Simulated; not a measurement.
Born–Oppenheimer molecular dynamics of a periodic cell of 19 atoms, K₇Zn₄S₈ (host K2ZnS2, host structure Ibam, one K atom removed). It goes on from the last frame of an earlier run, with new velocities.

Computed with DFT PBE, scalar-relativistic, plane waves, PAW. Settings: cutoff 420 eV, k mesh 1x1x2, fermi-dirac smearing 0.05 eV, no spin polarisation.

| Item | Value |
| --- | --- |
| ensemble | NVT, Langevin thermostat |
| time step | 2 fs |
| steps asked | 330 |
| set temperature | 1920 K |
| friction | 0.05 /fs |
| seed | 328812 |

Frames 4 fs apart, positions in Å, forces in eV/Å.

Velocities at 320.0 fs (Å/ps):

```
K -12.92 0.01 -10.52
K 10.12 5.22 3.67
K -1.97 -2.07 -8.20
K -6.41 -1.73 -0.61
Zn -4.41 -3.00 -1.53
Zn 1.50 -3.08 0.26
S -3.88 -6.59 0.48
S -4.03 3.06 13.01
S 4.91 -9.74 10.36
S -11.68 14.08 -15.99
K 9.78 5.15 -5.02
K 7.41 11.62 7.70
K -1.18 -9.61 -14.04
Zn -0.67 -1.30 7.46
Zn -0.68 -4.23 -3.94
S 13.22 9.57 -1.34
S 3.49 2.40 -6.78
S 9.07 -3.97 -1.18
S -4.90 0.25 -3.08
```

```xyz
19
Lattice="6.8520 0.0000 0.0000 0.0000 12.8876 0.0000 0.0000 0.0000 6.2924" Properties=species:S:1:pos:R:3:forces:R:3 time_fs=320.0 energy_less_start_eV=1.324 T=2237
K 1.248 4.333 -0.407 -0.23 -0.49 -0.98
K 2.436 1.297 3.104 -0.01 -0.17 0.13
K 6.265 5.015 2.880 -0.48 0.35 0.10
K 5.019 2.908 0.420 -0.64 -1.43 0.19
Zn -0.502 -0.198 2.422 0.07 -0.10 -0.24
Zn 0.301 -0.711 5.726 -0.13 1.04 0.26
S 2.328 8.124 -1.393 1.08 -1.11 0.93
S 1.089 11.011 4.031 0.00 0.94 -0.48
S 0.595 1.365 0.754 0.62 -0.71 -0.05
S 2.243 5.107 1.986 -0.59 -0.91 2.50
K 4.461 10.721 4.642 -0.53 -0.16 -0.38
K 6.574 8.182 -0.693 -1.37 0.12 0.39
K 2.198 9.068 2.130 -0.71 1.02 -0.71
Zn 3.364 6.704 3.459 0.82 0.17 0.70
Zn 3.279 6.437 0.782 2.56 1.84 -2.21
S 5.269 0.886 4.070 0.18 0.04 0.02
S 4.902 5.408 -0.603 -0.09 1.08 -0.86
S 4.981 8.105 2.274 -0.55 -1.54 0.06
S 5.836 11.048 0.888 0.01 0.01 0.63
19
Lattice="6.8520 0.0000 0.0000 0.0000 12.8876 0.0000 0.0000 0.0000 6.2924" Properties=species:S:1:pos:R:3:forces:R:3 time_fs=324.0 energy_less_start_eV=1.405 T=1598
K 1.213 4.329 -0.433 -0.22 -0.50 -0.98
K 2.466 1.318 3.135 -0.08 -0.21 0.10
K 6.244 5.014 2.865 -0.46 0.34 0.10
K 5.009 2.902 0.413 -0.56 -1.40 0.17
Zn -0.517 -0.212 2.428 0.24 -0.08 -0.30
Zn 0.303 -0.731 5.731 -0.12 1.34 0.52
S 2.315 8.097 -1.392 1.14 -0.95 0.90
S 1.081 11.030 4.064 0.26 0.59 -0.92
S 0.601 1.326 0.789 0.59 -0.58 -0.11
S 2.196 5.162 1.936 -0.91 -1.23 2.92
K 4.489 10.764 4.636 -0.63 -0.24 -0.42
K 6.598 8.209 -0.677 -1.53 0.12 0.40
K 2.189 9.036 2.079 -0.68 1.06 -0.49
Zn 3.366 6.701 3.499 0.94 0.10 0.44
Zn 3.281 6.428 0.772 2.91 2.13 -2.51
S 5.325 0.914 4.064 0.00 0.14 0.15
S 4.904 5.418 -0.626 -0.11 0.98 -0.83
S 5.011 8.100 2.277 -0.66 -1.51 0.10
S 5.832 11.056 0.884 -0.12 -0.12 0.76
19
Lattice="6.8520 0.0000 0.0000 0.0000 12.8876 0.0000 0.0000 0.0000 6.2924" Properties=species:S:1:pos:R:3:forces:R:3 time_fs=328.0 energy_less_start_eV=1.470 T=1665
K 1.203 4.323 -0.437 -0.22 -0.51 -0.97
K 2.493 1.322 3.169 -0.16 -0.23 0.04
K 6.207 5.003 2.859 -0.38 0.33 0.08
K 5.007 2.883 0.402 -0.55 -1.28 0.11
Zn -0.517 -0.226 2.424 0.31 -0.01 -0.20
Zn 0.294 -0.749 5.736 0.07 1.58 0.49
S 2.312 8.081 -1.389 1.16 -0.78 0.90
S 1.064 11.037 4.071 0.40 0.45 -1.12
S 0.587 1.302 0.812 0.70 -0.49 -0.13
S 2.162 5.220 1.915 -1.06 -1.28 3.08
K 4.517 10.804 4.646 -0.74 -0.32 -0.52
K 6.621 8.224 -0.659 -1.63 0.12 0.40
K 2.190 9.019 2.028 -0.63 1.03 -0.31
Zn 3.372 6.688 3.549 1.01 0.08 0.17
Zn 3.298 6.429 0.759 3.02 2.20 -2.52
S 5.370 0.947 4.052 -0.11 0.17 0.19
S 4.908 5.430 -0.642 -0.11 0.82 -0.82
S 5.037 8.115 2.266 -0.75 -1.53 0.16
S 5.843 11.064 0.874 -0.33 -0.35 0.98
19
Lattice="6.8520 0.0000 0.0000 0.0000 12.8876 0.0000 0.0000 0.0000 6.2924" Properties=species:S:1:pos:R:3:forces:R:3 time_fs=332.0 energy_less_start_eV=1.405 T=1867
K 1.205 4.317 -0.426 -0.23 -0.52 -0.98
K 2.505 1.326 3.194 -0.21 -0.23 0.01
K 6.165 4.995 2.854 -0.32 0.30 0.08
K 5.002 2.860 0.406 -0.53 -1.16 0.04
Zn -0.512 -0.235 2.423 0.39 -0.08 -0.25
Zn 0.283 -0.759 5.753 0.39 1.67 0.17
S 2.308 8.077 -1.382 1.29 -0.70 0.79
S 1.036 11.027 4.063 0.40 0.51 -1.06
S 0.578 1.288 0.828 0.79 -0.44 -0.20
S 2.102 5.286 1.917 -0.76 -0.88 2.81
K 4.546 10.821 4.623 -0.77 -0.35 -0.50
K 6.641 8.253 -0.649 -1.75 0.10 0.40
K 2.189 9.019 1.961 -0.56 0.93 -0.13
Zn 3.376 6.668 3.590 0.95 0.17 -0.01
Zn 3.317 6.429 0.731 2.66 1.90 -2.08
S 5.404 0.978 4.013 -0.26 0.27 0.34
S 4.899 5.442 -0.653 -0.07 0.59 -0.84
S 5.059 8.123 2.257 -0.83 -1.54 0.22
S 5.875 11.052 0.870 -0.58 -0.54 1.18
19
Lattice="6.8520 0.0000 0.0000 0.0000 12.8876 0.0000 0.0000 0.0000 6.2924" Properties=species:S:1:pos:R:3:forces:R:3 time_fs=336.0 energy_less_start_eV=1.211 T=1631
K 1.216 4.330 -0.414 -0.25 -0.56 -1.04
K 2.504 1.335 3.190 -0.20 -0.23 0.05
K 6.126 4.984 2.868 -0.30 0.26 0.08
K 4.990 2.822 0.438 -0.49 -0.97 -0.05
Zn -0.498 -0.249 2.413 0.44 0.04 -0.09
Zn 0.268 -0.769 5.764 0.57 1.71 -0.03
S 2.319 8.082 -1.368 1.33 -0.63 0.69
S 1.012 11.028 4.047 0.39 0.54 -0.95
S 0.584 1.287 0.850 0.81 -0.42 -0.32
S 2.031 5.327 1.931 -0.06 -0.22 2.27
K 4.565 10.845 4.588 -0.78 -0.39 -0.44
K 6.659 8.271 -0.638 -1.82 0.08 0.38
K 2.172 9.032 1.881 -0.49 0.83 0.04
Zn 3.381 6.659 3.609 0.81 0.26 -0.12
Zn 3.348 6.437 0.707 1.83 1.46 -1.22
S 5.431 0.993 3.990 -0.34 0.32 0.39
S 4.861 5.449 -0.661 0.13 0.26 -0.92
S 5.048 8.135 2.250 -0.86 -1.58 0.24
S 5.883 11.054 0.885 -0.75 -0.77 1.05
19
Lattice="6.8520 0.0000 0.0000 0.0000 12.8876 0.0000 0.0000 0.0000 6.2924" Properties=species:S:1:pos:R:3:forces:R:3 time_fs=340.0 energy_less_start_eV=1.080 T=1885
K 1.214 4.341 -0.400 -0.26 -0.61 -1.12
K 2.500 1.353 3.170 -0.13 -0.22 0.13
K 6.095 4.968 2.884 -0.27 0.21 0.06
K 4.980 2.777 0.464 -0.45 -0.80 -0.13
Zn -0.480 -0.263 2.403 0.46 0.35 0.31
Zn 0.240 -0.782 5.771 0.84 1.77 -0.42
S 2.345 8.082 -1.330 1.31 -0.63 0.55
S 0.981 11.016 4.025 0.35 0.59 -0.77
S 0.590 1.280 0.880 0.84 -0.35 -0.46
S 1.969 5.348 1.939 0.57 0.28 1.90
K 4.560 10.862 4.560 -0.76 -0.40 -0.36
K 6.660 8.269 -0.640 -1.77 0.08 0.32
K 2.159 9.020 1.800 -0.46 0.80 0.20
Zn 3.400 6.637 3.626 0.61 0.40 -0.16
Zn 3.378 6.444 0.681 1.06 1.25 -0.47
S 5.461 1.011 3.986 -0.36 0.25 0.33
S 4.819 5.447 -0.685 0.35 -0.08 -1.04
S 5.023 8.131 2.231 -0.84 -1.64 0.25
S 5.888 11.080 0.906 -1.08 -1.24 0.87
19
Lattice="6.8520 0.0000 0.0000 0.0000 12.8876 0.0000 0.0000 0.0000 6.2924" Properties=species:S:1:pos:R:3:forces:R:3 time_fs=344.0 energy_less_start_eV=1.005 T=1943
K 1.209 4.339 -0.374 -0.30 -0.66 -1.26
K 2.505 1.351 3.160 -0.09 -0.21 0.21
K 6.073 4.944 2.899 -0.20 0.18 0.03
K 4.959 2.743 0.481 -0.35 -0.74 -0.18
Zn -0.453 -0.275 2.387 0.53 0.62 0.66
Zn 0.232 -0.776 5.778 0.88 1.64 -0.61
S 2.342 8.067 -1.293 1.46 -0.73 0.33
S 0.931 11.022 3.981 0.37 0.61 -0.51
S 0.625 1.267 0.889 0.75 -0.24 -0.57
S 1.934 5.365 1.934 0.90 0.52 1.86
K 4.562 10.885 4.513 -0.73 -0.43 -0.27
K 6.652 8.261 -0.650 -1.84 0.10 0.31
K 2.148 9.025 1.733 -0.41 0.73 0.33
Zn 3.413 6.602 3.641 0.39 0.64 -0.13
Zn 3.407 6.442 0.656 0.50 1.30 0.04
S 5.495 1.011 3.975 -0.41 0.31 0.34
S 4.787 5.446 -0.710 0.59 -0.40 -1.17
S 5.002 8.124 2.245 -0.82 -1.68 0.22
S 5.880 11.102 0.928 -1.23 -1.56 0.40
19
Lattice="6.8520 0.0000 0.0000 0.0000 12.8876 0.0000 0.0000 0.0000 6.2924" Properties=species:S:1:pos:R:3:forces:R:3 time_fs=348.0 energy_less_start_eV=1.028 T=1696
K 1.202 4.322 -0.354 -0.30 -0.68 -1.32
K 2.523 1.356 3.153 -0.12 -0.20 0.24
K 6.053 4.923 2.916 -0.13 0.15 -0.01
K 4.939 2.723 0.482 -0.25 -0.72 -0.20
Zn -0.437 -0.295 2.366 0.61 0.96 0.96
Zn 0.230 -0.771 5.778 0.86 1.62 -0.56
S 2.312 8.058 -1.257 1.71 -0.86 0.09
S 0.873 11.044 3.949 0.51 0.50 -0.46
S 0.667 1.253 0.889 0.62 -0.18 -0.63
S 1.898 5.388 1.931 1.15 0.66 1.78
K 4.594 10.919 4.469 -0.81 -0.50 -0.22
K 6.630 8.262 -0.662 -1.94 0.13 0.32
K 2.140 9.050 1.691 -0.37 0.65 0.40
Zn 3.418 6.567 3.661 0.16 0.89 -0.12
Zn 3.439 6.432 0.632 -0.14 1.49 0.63
S 5.487 1.002 3.957 -0.36 0.38 0.28
S 4.755 5.461 -0.744 0.91 -0.78 -1.35
S 4.968 8.117 2.276 -0.77 -1.71 0.17
S 5.872 11.109 0.933 -1.34 -1.79 0.01
19
Lattice="6.8520 0.0000 0.0000 0.0000 12.8876 0.0000 0.0000 0.0000 6.2924" Properties=species:S:1:pos:R:3:forces:R:3 time_fs=352.0 energy_less_start_eV=1.175 T=1683
K 1.204 4.305 -0.340 -0.30 -0.70 -1.40
K 2.542 1.339 3.154 -0.18 -0.16 0.24
K 6.043 4.939 2.928 -0.12 0.11 -0.03
K 4.926 2.717 0.475 -0.18 -0.74 -0.18
Zn -0.420 -0.314 2.351 0.65 1.24 1.20
Zn 0.223 -0.787 5.774 0.91 1.78 -0.39
S 2.274 8.066 -1.220 1.88 -1.05 -0.09
S 0.827 11.065 3.940 0.71 0.32 -0.62
S 0.691 1.238 0.907 0.54 -0.14 -0.75
S 1.859 5.367 1.943 1.55 0.87 1.64
K 4.620 10.960 4.451 -0.95 -0.58 -0.21
K 6.581 8.269 -0.685 -1.93 0.12 0.29
K 2.127 9.071 1.647 -0.34 0.59 0.50
Zn 3.429 6.535 3.694 -0.12 1.12 -0.15
Zn 3.464 6.427 0.618 -0.72 1.58 1.18
S 5.459 0.995 3.926 -0.28 0.43 0.28
S 4.731 5.463 -0.766 1.11 -1.01 -1.43
S 4.925 8.101 2.320 -0.72 -1.72 0.08
S 5.867 11.116 0.932 -1.52 -2.05 -0.15
19
Lattice="6.8520 0.0000 0.0000 0.0000 12.8876 0.0000 0.0000 0.0000 6.2924" Properties=species:S:1:pos:R:3:forces:R:3 time_fs=356.0 energy_less_start_eV=1.286 T=1742
K 1.209 4.305 -0.330 -0.30 -0.68 -1.46
K 2.572 1.315 3.165 -0.33 -0.12 0.21
K 6.032 4.983 2.945 -0.07 0.06 -0.07
K 4.909 2.724 0.464 -0.11 -0.77 -0.14
Zn -0.424 -0.318 2.335 0.72 1.40 1.27
Zn 0.203 -0.799 5.777 1.07 1.85 -0.44
S 2.225 8.052 -1.203 1.98 -1.14 -0.14
S 0.794 11.080 3.920 0.78 0.28 -0.55
S 0.725 1.239 0.924 0.39 -0.21 -0.85
S 1.845 5.320 1.968 1.84 1.01 1.53
K 4.629 10.978 4.449 -1.05 -0.60 -0.23
K 6.533 8.300 -0.700 -1.89 0.13 0.28
K 2.120 9.081 1.618 -0.33 0.57 0.57
Zn 3.444 6.510 3.735 -0.38 1.22 -0.25
Zn 3.492 6.441 0.619 -1.12 1.59 1.59
S 5.422 0.995 3.886 -0.15 0.45 0.36
S 4.712 5.465 -0.773 1.28 -1.17 -1.46
S 4.891 8.078 2.365 -0.69 -1.69 -0.03
S 5.851 11.116 0.931 -1.64 -2.19 -0.22
19
Lattice="6.8520 0.0000 0.0000 0.0000 12.8876 0.0000 0.0000 0.0000 6.2924" Properties=species:S:1:pos:R:3:forces:R:3 time_fs=360.0 energy_less_start_eV=1.375 T=1384
K 1.205 4.283 -0.333 -0.24 -0.59 -1.37
K 2.591 1.273 3.168 -0.52 -0.08 0.17
K 6.017 5.027 2.953 0.00 0.02 -0.10
K 4.896 2.738 0.457 -0.08 -0.77 -0.10
Zn -0.443 -0.311 2.310 0.74 1.53 1.37
Zn 0.183 -0.806 5.784 1.10 1.76 -0.43
S 2.188 8.056 -1.198 2.02 -1.20 -0.18
S 0.767 11.092 3.898 0.76 0.32 -0.37
S 0.746 1.235 0.939 0.26 -0.25 -0.95
S 1.831 5.279 1.996 1.99 1.04 1.30
K 4.624 10.999 4.429 -1.09 -0.62 -0.21
K 6.497 8.348 -0.708 -1.83 0.11 0.27
K 2.121 9.090 1.599 -0.34 0.56 0.62
Zn 3.466 6.490 3.770 -0.72 1.38 -0.42
Zn 3.516 6.451 0.627 -1.44 1.64 1.99
S 5.372 1.008 3.852 0.08 0.39 0.38
S 4.682 5.485 -0.788 1.54 -1.45 -1.43
S 4.857 8.052 2.389 -0.64 -1.65 -0.13
S 5.834 11.092 0.943 -1.60 -2.17 -0.40
19
Lattice="6.8520 0.0000 0.0000 0.0000 12.8876 0.0000 0.0000 0.0000 6.2924" Properties=species:S:1:pos:R:3:forces:R:3 time_fs=364.0 energy_less_start_eV=1.363 T=1779
K 1.202 4.250 -0.329 -0.19 -0.50 -1.35
K 2.603 1.217 3.168 -0.72 -0.03 0.11
K 6.001 5.060 2.937 -0.01 -0.01 -0.04
K 4.904 2.750 0.455 -0.11 -0.73 -0.10
Zn -0.446 -0.304 2.290 0.66 1.50 1.35
Zn 0.181 -0.822 5.785 0.94 1.55 -0.29
S 2.179 8.046 -1.198 1.81 -1.10 -0.11
S 0.765 11.092 3.871 0.67 0.39 -0.17
S 0.746 1.248 0.955 0.21 -0.37 -1.04
S 1.816 5.219 2.025 2.12 1.10 1.13
K 4.597 11.025 4.419 -1.03 -0.61 -0.19
K 6.472 8.392 -0.719 -1.66 0.08 0.22
K 2.116 9.081 1.594 -0.38 0.57 0.63
Zn 3.484 6.497 3.802 -0.96 1.40 -0.62
Zn 3.529 6.462 0.651 -1.55 1.55 2.16
S 5.323 1.017 3.821 0.35 0.33 0.40
S 4.665 5.522 -0.798 1.76 -1.69 -1.27
S 4.824 8.025 2.396 -0.57 -1.57 -0.21
S 5.806 11.065 0.956 -1.37 -1.88 -0.62
```

Of the whole run (660 fs, mean temperature of the second half 1937 K): A run of 0.66 ps of so small a system gives no equilibrium averages. Limits of this set-up: coarse k mesh, odd electron count without spin.

Time of the run: 24 min on 1 thread of Intel(R) Xeon(R) Platinum 8488C (Sapphire Rapids) (shared host), peak memory 0.85 GiB.
